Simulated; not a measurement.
# C₂H₇FSSi: single points with varied inputs

Aim: run C₂H₇FSSi under a spread of inputs, and see what each costs and gives.

Program: an electronic-structure code, Gaussian basis. Level of theory: the settings change from run to run. These are calculated values, not measurements.

## 1. The relaxed structure

An earlier PBE0-D4 in a triple-zeta def2 set relaxation fixed the geometry.

SMILES `CC(S)[SiH2]F`, 12 atoms, charge 0, spin multiplicity 1.

Atoms are counted from 1 here; the program's logs count them from 0.

Bond lengths: C1–C2 1.517 Å, C1–H6 1.092 Å, C1–H7 1.093 Å, C1–H8 1.094 Å, C2–S3 1.824 Å, C2–Si4 1.868 Å, C2–H9 1.095 Å, S3–H10 1.344 Å, Si4–F5 1.607 Å, Si4–H11 1.485 Å, Si4–H12 1.480 Å. Angles: C2–C1–H6 111.2°, C2–C1–H7 111.1°, C2–C1–H8 110.4°, H6–C1–H7 107.8°, H6–C1–H8 108.6°, H7–C1–H8 107.7°, C1–C2–S3 114.0°, C1–C2–Si4 116.8°, C1–C2–H9 110.4°, S3–C2–Si4 102.8°, S3–C2–H9 103.1°, Si4–C2–H9 108.6°, C2–S3–H10 96.7°, C2–Si4–F5 110.7°, C2–Si4–H11 108.8°, C2–Si4–H12 110.6°, F5–Si4–H11 107.2°, F5–Si4–H12 107.7° and more.

## 2. B97M-V/6-31++G**

This run has atoms shaken by 0.15 Å, a point charge of -1.00 e beside it.

The input, in.yaml:

```yaml
crystal:
  periodic: [false, false, false]
  atoms:
    - {symbol: C, position_ang: [-1.656738, 0.321064, -0.258844]}
    - {symbol: C, position_ang: [-0.125957, -0.201172, -0.394942]}
    - {symbol: S, position_ang: [-0.343173, -1.933494, -0.043803]}
    - {symbol: Si, position_ang: [1.279759, 0.336952, -0.016341]}
    - {symbol: F, position_ang: [1.672679, 1.711253, -0.422037]}
    - {symbol: H, position_ang: [-2.346410, 0.122183, -0.410383]}
    - {symbol: H, position_ang: [-1.438553, 0.754807, 1.020734]}
    - {symbol: H, position_ang: [-1.542098, 1.346332, -0.442060]}
    - {symbol: H, position_ang: [-0.007374, -0.316213, -1.431414]}
    - {symbol: H, position_ang: [-0.153579, -1.876170, 1.267414]}
    - {symbol: H, position_ang: [1.833507, 0.447054, 1.468954]}
    - {symbol: H, position_ang: [2.352794, -0.426599, -0.519456]}
basis:
  gaussian: {orbitals: "6-31++G**", point_charges: [{charge: -1.00, position_ang: [5.775, -0.462, -0.021]}]}
hamiltonian: {xc: {name: B97M-V}}
```

The run is started by

```sh
$ dft run in.yaml --threads 4 --pin off --events-out ev --progress --plain --max-ram 10444MiB
```

What it wrote:

```text
Functional definition: B97M-V
  name "B97M-V"
  cite "Mardirossian & Head-Gordon, J. Chem. Phys. 142, 074111 (2015) doi:10.1063/1.4907719"
  cite "Becke, J. Chem. Phys. 107, 8554 (1997) doi:10.1063/1.475007"
  cite "Vydrov & Van Voorhis, J. Chem. Phys. 133, 244103 (2010) doi:10.1063/1.3521275"
  # Of w^i u^j: cxij and so on, Table III.
  parameter cx00 = 1.000
  parameter cx01 = 1.308
  parameter cx02 = 1.901
  parameter cx10 = 0.416
  parameter cx11 = 3.070
  parameter css00 = 1.000
  parameter css02 = -1.855
  parameter css10 = -5.668
  parameter css32 = -20.497
  parameter css42 = -20.364
  parameter cos00 = 1.000
  parameter cos01 = 1.573
  parameter cos03 = -6.298
  parameter cos10 = 2.535
  parameter cos32 = -6.427
  parameter b = 6.0
  parameter c = 0.01
  gx(w, u) = cx00 + cx01*u + cx02*u^2 + (cx10 + cx11*u)*w
  gss(w, u) = css00 + css02*u^2 + css10*w + (css32*w^3 + css42*w^4)*u^2
  gos(w, u) = cos00 + cos01*u + cos03*u^3 + cos10*w + cos32*w^3*u^2
  exchange = spin_sum(e_x_unif_s*gx(b97_w, b97_u_x))
  correlation = spin_sum(e_c_pw_mod_same_spin*gss(b97_w, b97_u_same))
      + integral(e_c_pw_mod_opposite_spin*gos(b97_w_opposite, b97_u_opposite)) + vv10(b, c)
1456 factors; their error is unknown
mean field evaluation 1: about -23589.6773 eV, gradient 7.7e1 eV
mean field evaluation 2: about -23568.6899 eV, gradient 1.1e2 eV
mean field evaluation 4: about -23603.7671 eV, gradient 6.4e0 eV
mean field evaluation 8: about -23603.8743 eV, gradient 1.7e-1 eV
mean field evaluation 16: about -23603.7949 eV, gradient 6.5e-4 eV
mean field -23603.79494275 eV, -867.4234649193 hartree, gradient 7.8e-6 eV, S^2 0.000000; 0 other end points of the search recorded, 0 dependent functions left out
reference -23603.79508240 eV, -867.4234700512 hartree; 29, 29 occupied and 116, 116 virtual orbitals, 1456 factors
Total energy: -23603.79508240 eV, -867.4234700512 hartree
```

It took 7.5 s on 4 threads of Arm Neoverse V1, shared host; peak memory 0.29 GiB.

## 3. BHLYP/def2-SVP

Set apart from the defaults: multiplicity 3, high accuracy.

The input, in.yaml:

```yaml
crystal:
  periodic: [false, false, false]
  atoms:
    - {symbol: C, position_ang: [-1.400840, 0.469688, -0.047827]}
    - {symbol: C, position_ang: [-0.186737, -0.312246, -0.512727]}
    - {symbol: S, position_ang: [-0.160487, -2.046590, 0.050394]}
    - {symbol: Si, position_ang: [1.482779, 0.324766, 0.031806]}
    - {symbol: F, position_ang: [1.635915, 1.886085, -0.315682]}
    - {symbol: H, position_ang: [-2.327160, -0.020186, -0.356479]}
    - {symbol: H, position_ang: [-1.417578, 0.559506, 1.041530]}
    - {symbol: H, position_ang: [-1.384971, 1.480915, -0.463850]}
    - {symbol: H, position_ang: [-0.186343, -0.405145, -1.603878]}
    - {symbol: H, position_ang: [-0.133926, -1.783831, 1.368461]}
    - {symbol: H, position_ang: [1.587919, 0.192115, 1.506728]}
    - {symbol: H, position_ang: [2.568430, -0.400079, -0.664674]}
basis:
  gaussian: {orbitals: def2-SVP}
magnetization: {spin_polarized: true, initial_magnetization: 2}
hamiltonian: {xc: {name: BHLYP}}
accuracy: high
output: {forces: true}
```

Launched as before.

What it wrote (excerpt; [...] marks lines left out):

```text
Functional definition: BHLYP
  name "BHLYP"
  cite "Becke, J. Chem. Phys. 98, 1372 (1993) doi:10.1063/1.464304"
  cite "Becke, Phys. Rev. A 38, 3098 (1988) doi:10.1103/PhysRevA.38.3098"
  cite "Lee, Yang & Parr, Phys. Rev. B 37, 785 (1988) doi:10.1103/PhysRevB.37.785"
[...]
2624 factors; integrals over basis functions are off by at most 8.6e-9 eV
[...]
mean field -23601.93565689 eV, -867.3551374242 hartree, gradient 7.7e-8 eV, S^2 2.008146; 2 other end points of the search recorded, 0 dependent functions left out
[...]
reference -23601.93568767 eV, -867.3551385554 hartree; 30, 28 occupied and 83, 85 virtual orbitals, 2624 factors
Total energy: -23601.93568767 eV, -867.3551385554 hartree
Atom 0 at    -1.400840     0.469688    -0.047827 Å, force     0.108396     0.382258     0.337581 eV/Å
Atom 1 at    -0.186737    -0.312246    -0.512727 Å, force     0.045598     2.033842     0.117721 eV/Å
Atom 2 at    -0.160487    -2.046590     0.050394 Å, force    -0.191658    -5.024296    -3.837764 eV/Å
Atom 3 at     1.482779     0.324766     0.031806 Å, force     0.339711     0.188616     0.368960 eV/Å
Atom 4 at     1.635915     1.886085    -0.315682 Å, force     0.074524     0.492996    -0.121412 eV/Å
Atom 5 at    -2.327160    -0.020186    -0.356479 Å, force    -0.072610    -0.065813    -0.114159 eV/Å
Atom 6 at    -1.417578     0.559506     1.041530 Å, force    -0.018614    -0.011300     0.079356 eV/Å
Atom 7 at    -1.384971     1.480915    -0.463850 Å, force    -0.072870    -0.032311     0.044592 eV/Å
Atom 8 at    -0.186343    -0.405145    -1.603878 Å, force     0.034478    -0.338119     0.220511 eV/Å
Atom 9 at    -0.133926    -1.783831     1.368461 Å, force    -0.179094     2.389597     3.092239 eV/Å
Atom 10 at     1.587919     0.192115     1.506728 Å, force     0.039151    -0.024860    -0.199185 eV/Å
Atom 11 at     2.568430    -0.400079    -0.664674 Å, force    -0.107012     0.009390     0.011560 eV/Å
Dipole moment:    -0.194775    -0.159422    -0.077113 e Å
```

It took 14 s on 4 threads of Arm Neoverse V1, shared host; peak memory 0.74 GiB.

Largest force 6.325 eV/Å, dipole 1.26 D, ⟨S²⟩ 2.008.

## 4. B3LYP5/x2c-TZVPPall

Options: coordinates scaled by 0.96.

The input, in.yaml:

```yaml
crystal:
  periodic: [false, false, false]
  atoms:
    - {symbol: C, position_ang: [-1.344806, 0.450901, -0.045914]}
    - {symbol: C, position_ang: [-0.179267, -0.299756, -0.492218]}
    - {symbol: S, position_ang: [-0.154068, -1.964726, 0.048379]}
    - {symbol: Si, position_ang: [1.423468, 0.311776, 0.030534]}
    - {symbol: F, position_ang: [1.570479, 1.810642, -0.303055]}
    - {symbol: H, position_ang: [-2.234074, -0.019379, -0.342220]}
    - {symbol: H, position_ang: [-1.360875, 0.537126, 0.999869]}
    - {symbol: H, position_ang: [-1.329572, 1.421678, -0.445296]}
    - {symbol: H, position_ang: [-0.178889, -0.388940, -1.539723]}
    - {symbol: H, position_ang: [-0.128569, -1.712477, 1.313722]}
    - {symbol: H, position_ang: [1.524402, 0.184431, 1.446458]}
    - {symbol: H, position_ang: [2.465693, -0.384076, -0.638087]}
basis:
  gaussian: {orbitals: x2c-TZVPPall}
hamiltonian: {xc: {name: B3LYP5}}
output: {forces: true}
```

The command is unchanged.

What it wrote (excerpt; [...] marks lines left out):

```text
Functional definition: B3LYP5
  name "B3LYP5"
  cite "Stephens, Devlin, Chabalowski & Frisch, J. Phys. Chem. 98, 11623 (1994) doi:10.1021/j100096a001"
  cite "Becke, Phys. Rev. A 38, 3098 (1988) doi:10.1103/PhysRevA.38.3098"
  cite "Lee, Yang & Parr, Phys. Rev. B 37, 785 (1988) doi:10.1103/PhysRevB.37.785"
  cite "Vosko, Wilk & Nusair, Can. J. Phys. 58, 1200 (1980) doi:10.1139/p80-159"
[...]
1535 factors; their error is unknown
[...]
mean field -23666.80956285 eV, -869.7392094952 hartree, gradient 4.8e-5 eV, S^2 0.000000; 0 other end points of the search recorded, 0 dependent functions left out
[...]
reference -23666.80983377 eV, -869.7392194511 hartree; 29, 29 occupied and 246, 246 virtual orbitals, 1535 factors
Total energy: -23666.80983377 eV, -869.7392194511 hartree
Relativity: scalar
[...]
Atom 2 at    -0.154068    -1.964726     0.048379 Å, force    -0.074201    -2.406349    -0.883117 eV/Å
Atom 3 at     1.423468     0.311776     0.030534 Å, force     0.568805    -1.164128     0.417478 eV/Å
Atom 4 at     1.570479     1.810642    -0.303055 Å, force     0.312741     2.756473    -0.594142 eV/Å
Atom 5 at    -2.234074    -0.019379    -0.342220 Å, force    -1.437020    -0.658628    -0.419706 eV/Å
Atom 6 at    -1.360875     0.537126     0.999869 Å, force    -0.103386     0.177848     1.609837 eV/Å
Atom 7 at    -1.329572     1.421678    -0.445296 Å, force    -0.078243     1.521639    -0.568982 eV/Å
Atom 8 at    -0.178889    -0.388940    -1.539723 Å, force     0.025664    -0.065810    -1.602393 eV/Å
Atom 9 at    -0.128569    -1.712477     1.313722 Å, force     0.021658     0.192258     1.577302 eV/Å
Atom 10 at     1.524402     0.184431     1.446458 Å, force     0.095914    -0.126837     1.138810 eV/Å
Atom 11 at     2.465693    -0.384076    -0.638087 Å, force     0.868754    -0.583566    -0.517320 eV/Å
Dipole moment:    -0.211618    -0.003204     0.029644 e Å
```

Run time: 6 s. Hardware: 4 threads of Arm Neoverse V1, shared host; peak memory 0.91 GiB.

Largest force 2.837 eV/Å, dipole 1.03 D.

## 5. RPA/aug-cc-pVTZ

Options: charge -1, multiplicity 2.

The input, in.yaml:

```yaml
crystal:
  periodic: [false, false, false]
  atoms:
    - {symbol: C, position_ang: [-1.400840, 0.469688, -0.047827]}
    - {symbol: C, position_ang: [-0.186737, -0.312246, -0.512727]}
    - {symbol: S, position_ang: [-0.160487, -2.046590, 0.050394]}
    - {symbol: Si, position_ang: [1.482779, 0.324766, 0.031806]}
    - {symbol: F, position_ang: [1.635915, 1.886085, -0.315682]}
    - {symbol: H, position_ang: [-2.327160, -0.020186, -0.356479]}
    - {symbol: H, position_ang: [-1.417578, 0.559506, 1.041530]}
    - {symbol: H, position_ang: [-1.384971, 1.480915, -0.463850]}
    - {symbol: H, position_ang: [-0.186343, -0.405145, -1.603878]}
    - {symbol: H, position_ang: [-0.133926, -1.783831, 1.368461]}
    - {symbol: H, position_ang: [1.587919, 0.192115, 1.506728]}
    - {symbol: H, position_ang: [2.568430, -0.400079, -0.664674]}
basis:
  gaussian: {orbitals: aug-cc-pVTZ}
total_charge: -1
magnetization: {spin_polarized: true, initial_magnetization: 1}
hamiltonian: {xc: {name: HF}}
correlation: {method: rpa}
```

Launched as before.

What it wrote (excerpt; [...] marks lines left out):

```text
Functional definition: HF
  name "HF"
  cite "Fock, Z. Phys. 61, 126 (1930) doi:10.1007/BF01340294"
  parent pbe
[...]
2252 factors; integrals over basis functions are off by at most 1.4e-3 eV
[...]
a density is far from that of the atoms, so the factors are made again for it
2290 factors; integrals over basis functions are off by at most 1.4e-3 eV
[...]
mean field -23561.07242736 eV, -865.8534414370 hartree, gradient 2.4e-6 eV, S^2 0.750117; 14 other end points of the search recorded, 0 dependent functions left out
13 core orbitals not correlated: weight in the atoms' cores, before any rotation towards them, 1.000 or more for the frozen orbitals, at most 0.000 for the correlated occupied ones
reference -23561.07242736 eV, -865.8534414370 hartree; 17, 16 occupied and 369, 370 virtual orbitals, 2290 factors
Total energy: -23592.17404968 eV, -866.9964049759 hartree
```

Wall time 5.9 min (4 threads of Arm Neoverse V1, shared host); peak memory 2.6 GiB.

⟨S²⟩ 0.750.

[end of part 1 of 2]
